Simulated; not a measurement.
**CH6N2Si2: Born-Oppenheimer dynamics**

Aim: follow CH6N2Si2 for 20 steps with a Langevin thermostat (500 K) and see how far bonds stretch and how energy moves between motion and potential.

Method: revPBE/6-31G*; program: unnamed code, Gaussian basis.

### 1 The geometry

The structure was relaxed beforehand with PBE0-D4/def2-TZVP.

SMILES `N#C[SiH2]N[SiH3]`, 11 atoms, charge 0, spin multiplicity 1.

Atoms are counted from 1 here; the program's logs count them from 0.

Bond lengths: N1–C2 1.152 Å, C2–Si3 1.862 Å, Si3–N4 1.707 Å, Si3–H6 1.479 Å, Si3–H7 1.477 Å, N4–Si5 1.736 Å, N4–H8 1.011 Å, Si5–H9 1.486 Å, Si5–H10 1.483 Å, Si5–H11 1.486 Å. Angles: N1–C2–Si3 178.9°, C2–Si3–N4 111.9°, C2–Si3–H6 105.1°, C2–Si3–H7 105.7°, N4–Si3–H6 111.2°, N4–Si3–H7 110.0°, H6–Si3–H7 112.7°, Si3–N4–Si5 127.8°, Si3–N4–H8 115.5°, Si5–N4–H8 116.0°, N4–Si5–H9 112.1°, N4–Si5–H10 106.3°, N4–Si5–H11 110.3°, H9–Si5–H10 109.7°, H9–Si5–H11 108.2°, H10–Si5–H11 110.3°.

As a file:

```
atom    x (Å)    y (Å)    z (Å)
  N1  -2.9194   1.6028   0.7343
  C2  -1.8674   1.4738   0.2825
 Si3  -0.1746   1.2313  -0.4546
  N4   0.1978  -0.4212  -0.6674
 Si5   0.9466  -1.4985   0.4695
  H6  -0.2148   1.9415  -1.7517
  H7   0.7703   1.8435   0.5017
  H8  -0.1835  -0.8500  -1.5000
  H9  -0.0157  -2.4900   1.0169
 H10   1.4676  -0.6490   1.5683
 H11   2.0584  -2.2410  -0.1790
```

### 2 The run

Input file in.yaml:

```yaml
crystal:
  periodic: [false, false, false]
  atoms:
    - {symbol: N, position_ang: [-2.919448, 1.602790, 0.734350]}
    - {symbol: C, position_ang: [-1.867364, 1.473760, 0.282498]}
    - {symbol: Si, position_ang: [-0.174572, 1.231279, -0.454554]}
    - {symbol: N, position_ang: [0.197809, -0.421231, -0.667426]}
    - {symbol: Si, position_ang: [0.946606, -1.498478, 0.469512]}
    - {symbol: H, position_ang: [-0.214826, 1.941536, -1.751701]}
    - {symbol: H, position_ang: [0.770302, 1.843454, 0.501702]}
    - {symbol: H, position_ang: [-0.183474, -0.849974, -1.499992]}
    - {symbol: H, position_ang: [-0.015650, -2.490040, 1.016908]}
    - {symbol: H, position_ang: [1.467623, -0.648977, 1.568292]}
    - {symbol: H, position_ang: [2.058395, -2.241019, -0.178985]}
basis:
  gaussian: {orbitals: "6-31G*"}
hamiltonian: {xc: {name: revPBE}}
md: {timestep: 1 fs, n_steps: 20, ensemble: nvt_langevin, temperature: 500, initial_velocities: maxwell_boltzmann, friction: 0.01, seed: 460}
```

On the command line:

```sh
> dft run in.yaml --threads 4 --pin off --events-out ev --progress --plain --max-ram 10444MiB
```

The log of the run:

```text
Functional definition: revPBE
  name "revPBE"
  cite "Zhang & Yang, Phys. Rev. Lett. 80, 890 (1998) doi:10.1103/PhysRevLett.80.890"
  cite "Perdew, Burke & Ernzerhof, Phys. Rev. Lett. 77, 3865 (1996) doi:10.1103/PhysRevLett.77.3865"
  parameter kappa = 1.245
  parameter beta = 0.06672455060314922
  exchange = pbe_x(kappa = kappa, mu = beta*pi^2/3)
  correlation = pbe_c(beta = beta)
1195 factors; their error is unknown
mean field evaluation 1: about -19854.6690 eV, gradient 7.0e1 eV
mean field evaluation 2: about -19819.6967 eV, gradient 1.3e2 eV
mean field evaluation 4: about -19863.9613 eV, gradient 2.2e1 eV
mean field evaluation 8: about -19864.9474 eV, gradient 1.9e-1 eV
mean field evaluation 16: about -19864.8608 eV, gradient 8.3e-5 eV
mean field -19864.86076708 eV, -730.0201683038 hartree, gradient 1.6e-5 eV, S^2 0.000000; 0 other end points of the search recorded, 0 dependent functions left out
the calculation of the forces begins
reference -19864.86081621 eV, -730.0201701094 hartree; 27, 27 occupied and 68, 68 virtual orbitals, 1195 factors
md step     0: t =     0.00 fs  T =   454.5 K  F+E_penalty+E_count = -19864.86076708 eV  E_kin = 0.646300 eV  (27 SCF iters)
these checks for a lower state are left out or cut short: starts, cluster_reference, orbital_swaps, neighbouring_geometries, increment
1195 factors; their error is unknown
mean field -19864.83578407 eV, -730.0192501954 hartree, gradient 1.3e-5 eV, S^2 0.000000; 0 other end points of the search recorded, 0 dependent functions left out
the calculation of the forces begins
reference -19864.83583314 eV, -730.0192519986 hartree; 27, 27 occupied and 68, 68 virtual orbitals, 1195 factors
md step     1: t =     1.00 fs  T =   441.9 K  F+E_penalty+E_count = -19864.83578407 eV  E_kin = 0.628375 eV  (31 SCF iters)
these checks for a lower state are left out or cut short: starts, cluster_reference, orbital_swaps, neighbouring_geometries, increment
1195 factors; their error is unknown
mean field evaluation 32: about -19864.7913 eV, gradient 1.3e-5 eV
mean field -19864.79131014 eV, -730.0176158083 hartree, gradient 1.3e-5 eV, S^2 0.000000; 0 other end points of the search recorded, 0 dependent functions left out
the calculation of the forces begins
reference -19864.79135913 eV, -730.0176176088 hartree; 27, 27 occupied and 68, 68 virtual orbitals, 1195 factors
md step     2: t =     2.00 fs  T =   458.2 K  F+E_penalty+E_count = -19864.79131014 eV  E_kin = 0.651526 eV  (30 SCF iters)
these checks for a lower state are left out or cut short: starts, cluster_reference, orbital_swaps, neighbouring_geometries, increment
1195 factors; their error is unknown
mean field -19864.73999161 eV, -730.0157298874 hartree, gradient 1.3e-5 eV, S^2 0.000000; 0 other end points of the search recorded, 0 dependent functions left out
the calculation of the forces begins
reference -19864.74004052 eV, -730.0157316847 hartree; 27, 27 occupied and 68, 68 virtual orbitals, 1195 factors
md step     3: t =     3.00 fs  T =   376.2 K  F+E_penalty+E_count = -19864.73999161 eV  E_kin = 0.534834 eV  (31 SCF iters)
these checks for a lower state are left out or cut short: starts, cluster_reference, orbital_swaps, neighbouring_geometries, increment
1195 factors; their error is unknown
mean field -19864.69286762 eV, -730.0139981127 hartree, gradient 1.3e-5 eV, S^2 0.000000; 0 other end points of the search recorded, 0 dependent functions left out
the calculation of the forces begins
reference -19864.69291644 eV, -730.0139999065 hartree; 27, 27 occupied and 68, 68 virtual orbitals, 1195 factors
md step     4: t =     4.00 fs  T =   351.1 K  F+E_penalty+E_count = -19864.69286762 eV  E_kin = 0.499215 eV  (31 SCF iters)
these checks for a lower state are left out or cut short: starts, cluster_reference, orbital_swaps, neighbouring_geometries, increment
1195 factors; their error is unknown
mean field -19864.64502350 eV, -730.0122398736 hartree, gradient 1.3e-5 eV, S^2 0.000000; 0 other end points of the search recorded, 0 dependent functions left out
the calculation of the forces begins
reference -19864.64507224 eV, -730.0122416649 hartree; 27, 27 occupied and 68, 68 virtual orbitals, 1195 factors
md step     5: t =     5.00 fs  T =   322.4 K  F+E_penalty+E_count = -19864.64502350 eV  E_kin = 0.458416 eV  (31 SCF iters)
these checks for a lower state are left out or cut short: starts, cluster_reference, orbital_swaps, neighbouring_geometries, increment
1195 factors; their error is unknown
mean field -19864.58128946 eV, -730.0098976908 hartree, gradient 1.3e-5 eV, S^2 0.000000; 0 other end points of the search recorded, 0 dependent functions left out
the calculation of the forces begins
reference -19864.58133817 eV, -730.0098994809 hartree; 27, 27 occupied and 68, 68 virtual orbitals, 1195 factors
md step     6: t =     6.00 fs  T =   322.9 K  F+E_penalty+E_count = -19864.58128946 eV  E_kin = 0.459079 eV  (31 SCF iters)
these checks for a lower state are left out or cut short: starts, cluster_reference, orbital_swaps, neighbouring_geometries, increment
1195 factors; their error is unknown
mean field evaluation 64: about -19864.5001 eV, gradient 3.1e-5 eV
mean field -19864.50011688 eV, -730.0069146536 hartree, gradient 1.3e-5 eV, S^2 0.000000; 0 other end points of the search recorded, 0 dependent functions left out
the calculation of the forces begins
reference -19864.50016560 eV, -730.0069164438 hartree; 27, 27 occupied and 68, 68 virtual orbitals, 1195 factors
md step     7: t =     7.00 fs  T =   302.0 K  F+E_penalty+E_count = -19864.50011688 eV  E_kin = 0.429424 eV  (31 SCF iters)
these checks for a lower state are left out or cut short: starts, cluster_reference, orbital_swaps, neighbouring_geometries, increment
1195 factors; their error is unknown
mean field -19864.43700641 eV, -730.0045953865 hartree, gradient 1.3e-5 eV, S^2 0.000000; 0 other end points of the search recorded, 0 dependent functions left out
the calculation of the forces begins
reference -19864.43705515 eV, -730.0045971778 hartree; 27, 27 occupied and 68, 68 virtual orbitals, 1195 factors
md step     8: t =     8.00 fs  T =   264.1 K  F+E_penalty+E_count = -19864.43700641 eV  E_kin = 0.375477 eV  (31 SCF iters)
these checks for a lower state are left out or cut short: starts, cluster_reference, orbital_swaps, neighbouring_geometries, increment
1195 factors; their error is unknown
mean field -19864.42374753 eV, -730.0041081316 hartree, gradient 1.3e-5 eV, S^2 0.000000; 0 other end points of the search recorded, 0 dependent functions left out
the calculation of the forces begins
reference -19864.42379633 eV, -730.0041099250 hartree; 27, 27 occupied and 68, 68 virtual orbitals, 1195 factors
md step     9: t =     9.00 fs  T =   249.0 K  F+E_penalty+E_count = -19864.42374753 eV  E_kin = 0.354007 eV  (31 SCF iters)
these checks for a lower state are left out or cut short: starts, cluster_reference, orbital_swaps, neighbouring_geometries, increment
1195 factors; their error is unknown
mean field -19864.44031560 eV, -730.0047169971 hartree, gradient 1.3e-5 eV, S^2 0.000000; 0 other end points of the search recorded, 0 dependent functions left out
the calculation of the forces begins
reference -19864.44036447 eV, -730.0047187931 hartree; 27, 27 occupied and 68, 68 virtual orbitals, 1195 factors
md step    10: t =    10.00 fs  T =   255.3 K  F+E_penalty+E_count = -19864.44031560 eV  E_kin = 0.363013 eV  (31 SCF iters)
these checks for a lower state are left out or cut short: starts, cluster_reference, orbital_swaps, neighbouring_geometries, increment
1195 factors; their error is unknown
mean field -19864.46342831 eV, -730.0055663735 hartree, gradient 1.3e-5 eV, S^2 0.000000; 0 other end points of the search recorded, 0 dependent functions left out
the calculation of the forces begins
reference -19864.46347726 eV, -730.0055681723 hartree; 27, 27 occupied and 68, 68 virtual orbitals, 1195 factors
md step    11: t =    11.00 fs  T =   280.3 K  F+E_penalty+E_count = -19864.46342831 eV  E_kin = 0.398484 eV  (32 SCF iters)
these checks for a lower state are left out or cut short: starts, cluster_reference, orbital_swaps, neighbouring_geometries, increment
1195 factors; their error is unknown
mean field evaluation 96: about -19864.5729 eV, gradient 1.5e0 eV
mean field -19864.49114148 eV, -730.0065848136 hartree, gradient 1.3e-5 eV, S^2 0.000000; 0 other end points of the search recorded, 0 dependent functions left out
the calculation of the forces begins
reference -19864.49119051 eV, -730.0065866154 hartree; 27, 27 occupied and 68, 68 virtual orbitals, 1195 factors
md step    12: t =    12.00 fs  T =   285.9 K  F+E_penalty+E_count = -19864.49114148 eV  E_kin = 0.406453 eV  (31 SCF iters)
these checks for a lower state are left out or cut short: starts, cluster_reference, orbital_swaps, neighbouring_geometries, increment
1195 factors; their error is unknown
mean field -19864.53775274 eV, -730.0082977459 hartree, gradient 1.4e-5 eV, S^2 0.000000; 0 other end points of the search recorded, 0 dependent functions left out
the calculation of the forces begins
reference -19864.53780186 eV, -730.0082995509 hartree; 27, 27 occupied and 68, 68 virtual orbitals, 1195 factors
md step    13: t =    13.00 fs  T =   319.2 K  F+E_penalty+E_count = -19864.53775274 eV  E_kin = 0.453829 eV  (32 SCF iters)
these checks for a lower state are left out or cut short: starts, cluster_reference, orbital_swaps, neighbouring_geometries, increment
1195 factors; their error is unknown
mean field -19864.60049824 eV, -730.0106036003 hartree, gradient 1.4e-5 eV, S^2 0.000000; 0 other end points of the search recorded, 0 dependent functions left out
the calculation of the forces begins
reference -19864.60054745 eV, -730.0106054091 hartree; 27, 27 occupied and 68, 68 virtual orbitals, 1195 factors
md step    14: t =    14.00 fs  T =   361.1 K  F+E_penalty+E_count = -19864.60049824 eV  E_kin = 0.513377 eV  (30 SCF iters)
these checks for a lower state are left out or cut short: starts, cluster_reference, orbital_swaps, neighbouring_geometries, increment
1195 factors; their error is unknown
mean field -19864.65939295 eV, -730.0127679410 hartree, gradient 1.4e-5 eV, S^2 0.000000; 0 other end points of the search recorded, 0 dependent functions left out
the calculation of the forces begins
reference -19864.65944227 eV, -730.0127697537 hartree; 27, 27 occupied and 68, 68 virtual orbitals, 1195 factors
md step    15: t =    15.00 fs  T =   389.8 K  F+E_penalty+E_count = -19864.65939295 eV  E_kin = 0.554237 eV  (31 SCF iters)
these checks for a lower state are left out or cut short: starts, cluster_reference, orbital_swaps, neighbouring_geometries, increment
1195 factors; their error is unknown
mean field evaluation 128: about -19864.7072 eV, gradient 9.3e-4 eV
mean field -19864.70721036 eV, -730.0145251984 hartree, gradient 1.4e-5 eV, S^2 0.000000; 0 other end points of the search recorded, 0 dependent functions left out
the calculation of the forces begins
reference -19864.70725977 eV, -730.0145270142 hartree; 27, 27 occupied and 68, 68 virtual orbitals, 1195 factors
md step    16: t =    16.00 fs  T =   419.5 K  F+E_penalty+E_count = -19864.70721036 eV  E_kin = 0.596501 eV  (31 SCF iters)
these checks for a lower state are left out or cut short: starts, cluster_reference, orbital_swaps, neighbouring_geometries, increment
1195 factors; their error is unknown
mean field -19864.75277592 eV, -730.0161997021 hartree, gradient 1.5e-5 eV, S^2 0.000000; 0 other end points of the search recorded, 0 dependent functions left out
the calculation of the forces begins
reference -19864.75282538 eV, -730.0162015197 hartree; 27, 27 occupied and 68, 68 virtual orbitals, 1195 factors
1195 factors; their error is unknown
mean field -19864.75277592 eV, -730.0161997021 hartree, gradient 1.6e-5 eV, S^2 0.000000; 1 other end points of the search recorded, 0 dependent functions left out
the calculation of the forces begins
reference -19864.75282538 eV, -730.0162015197 hartree; 27, 27 occupied and 68, 68 virtual orbitals, 1195 factors
md step    17: t =    17.00 fs  T =   438.2 K  F+E_penalty+E_count = -19864.75277592 eV  E_kin = 0.623095 eV  (28 SCF iters)
these checks for a lower state are left out or cut short: starts, cluster_reference, orbital_swaps, neighbouring_geometries, increment
1195 factors; their error is unknown
mean field evaluation 160: about -19864.7901 eV, gradient 1.6e-1 eV
mean field -19864.79010464 eV, -730.0175715073 hartree, gradient 1.5e-5 eV, S^2 0.000000; 0 other end points of the search recorded, 0 dependent functions left out
the calculation of the forces begins
reference -19864.79015412 eV, -730.0175733255 hartree; 27, 27 occupied and 68, 68 virtual orbitals, 1195 factors
md step    18: t =    18.00 fs  T =   425.3 K  F+E_penalty+E_count = -19864.79010464 eV  E_kin = 0.604686 eV  (31 SCF iters)
these checks for a lower state are left out or cut short: starts, cluster_reference, orbital_swaps, neighbouring_geometries, increment
1195 factors; their error is unknown
mean field -19864.80735535 eV, -730.0182054590 hartree, gradient 1.6e-5 eV, S^2 0.000000; 0 other end points of the search recorded, 0 dependent functions left out
the calculation of the forces begins
reference -19864.80740482 eV, -730.0182072770 hartree; 27, 27 occupied and 68, 68 virtual orbitals, 1195 factors
md step    19: t =    19.00 fs  T =   421.5 K  F+E_penalty+E_count = -19864.80735535 eV  E_kin = 0.599310 eV  (31 SCF iters)
these checks for a lower state are left out or cut short: starts, cluster_reference, orbital_swaps, neighbouring_geometries, increment
1195 factors; their error is unknown
mean field -19864.80103052 eV, -730.0179730259 hartree, gradient 1.6e-5 eV, S^2 0.000000; 0 other end points of the search recorded, 0 dependent functions left out
the calculation of the forces begins
reference -19864.80107999 eV, -730.0179748438 hartree; 27, 27 occupied and 68, 68 virtual orbitals, 1195 factors
1195 factors; their error is unknown
mean field evaluation 192: about -19864.8010 eV, gradient 1.4e-2 eV
mean field -19864.80103052 eV, -730.0179730259 hartree, gradient 1.8e-5 eV, S^2 0.000000; 1 other end points of the search recorded, 0 dependent functions left out
the calculation of the forces begins
reference -19864.80107999 eV, -730.0179748438 hartree; 27, 27 occupied and 68, 68 virtual orbitals, 1195 factors
md step    20: t =    20.00 fs  T =   435.5 K  F+E_penalty+E_count = -19864.80103052 eV  E_kin = 0.619240 eV  (29 SCF iters)
Total energy: -19864.80107999 eV, -730.0179748438 hartree
Atom 0 at    -2.945469     1.809063     0.595381 Å, force     2.280738    -0.712991    -0.346943 eV/Å
Atom 1 at    -1.815576     1.506518     0.315481 Å, force    -2.824011     0.987109     0.452622 eV/Å
Atom 2 at    -0.185377     1.194128    -0.498914 Å, force     0.399578    -0.267942    -0.043497 eV/Å
Atom 3 at     0.117740    -0.512410    -0.679565 Å, force     0.372748    -0.176572     0.729547 eV/Å
Atom 4 at     0.922066    -1.524125     0.549668 Å, force    -0.407158    -0.016410     0.500014 eV/Å
Atom 5 at    -0.256676     1.879670    -1.813129 Å, force    -0.089116     0.037958    -0.231952 eV/Å
Atom 6 at     0.872978     1.831276     0.333540 Å, force     0.027119    -0.056609     0.095988 eV/Å
Atom 7 at    -0.311463    -1.010275    -1.452588 Å, force    -0.184334    -0.038652    -0.317662 eV/Å
Atom 8 at     0.089380    -2.695102     1.147007 Å, force     0.285399     0.666075    -0.440140 eV/Å
Atom 9 at     1.332612    -0.602710     1.676696 Å, force    -0.194277    -0.098896    -0.166908 eV/Å
Atom 10 at     2.175023    -2.085010     0.007679 Å, force     0.333314    -0.323069    -0.231067 eV/Å
Dipole moment:     0.512228    -0.329663    -0.348109 e Å
```

Run time: 23 s. Hardware: 4 threads of Arm Neoverse V1, shared host.

### 3 Frames and traces

One row in 1; energies are counted from the first frame:

```
time (fs)  T (K)  potential (meV)  Si5–H11 (Å)
      0.0    455              0.0        1.486
      1.0    442             25.0        1.473
      2.0    458             69.5        1.466
      3.0    376            120.8        1.467
      4.0    351            167.9        1.478
      5.0    322            215.7        1.496
      6.0    323            279.5        1.516
      7.0    302            360.6        1.537
      8.0    264            423.8        1.555
      9.0    249            437.0        1.566
     10.0    255            420.5        1.571
     11.0    280            397.3        1.569
     12.0    286            369.6        1.560
     13.0    319            323.0        1.541
     14.0    361            260.3        1.516
     15.0    390            201.4        1.491
     16.0    420            153.6        1.469
     17.0    438            108.0        1.459
     18.0    425             70.7        1.457
     19.0    421             53.4        1.463
     20.0    436             59.7        1.476
```

Positions (Å) and forces (eV/Å) at 20.0 fs:

```xyz
11

N    -2.945    1.809    0.595    2.281   -0.713   -0.347
C    -1.816    1.507    0.315   -2.824    0.987    0.453
Si   -0.185    1.194   -0.499    0.400   -0.268   -0.043
N     0.118   -0.512   -0.680    0.373   -0.177    0.730
Si    0.922   -1.524    0.550   -0.407   -0.016    0.500
H    -0.257    1.880   -1.813   -0.089    0.038   -0.232
H     0.873    1.831    0.334    0.027   -0.057    0.096
H    -0.311   -1.010   -1.453   -0.184   -0.039   -0.318
H     0.089   -2.695    1.147    0.285    0.666   -0.440
H     1.333   -0.603    1.677   -0.194   -0.099   -0.167
H     2.175   -2.085    0.008    0.333   -0.323   -0.231
```

### 4 Summary of results

```
                         quantity                          value
                           length             20 steps of 1.0 fs
temperature, first and last frame                     455, 436 K
         temperature, second half  mean 366 K, from 255 to 438 K
           swing of the potential                        437 meV
                 range of Si5–H11               1.457 to 1.571 Å
```

What this shows: The temperature starts at 455 K and ranges from 249 to 458 K; in so small a system it swings widely. Si5–H11 swings as far as any bond, by 0.11 Å; no bond breaks. A run of 20 fs gives no averages.
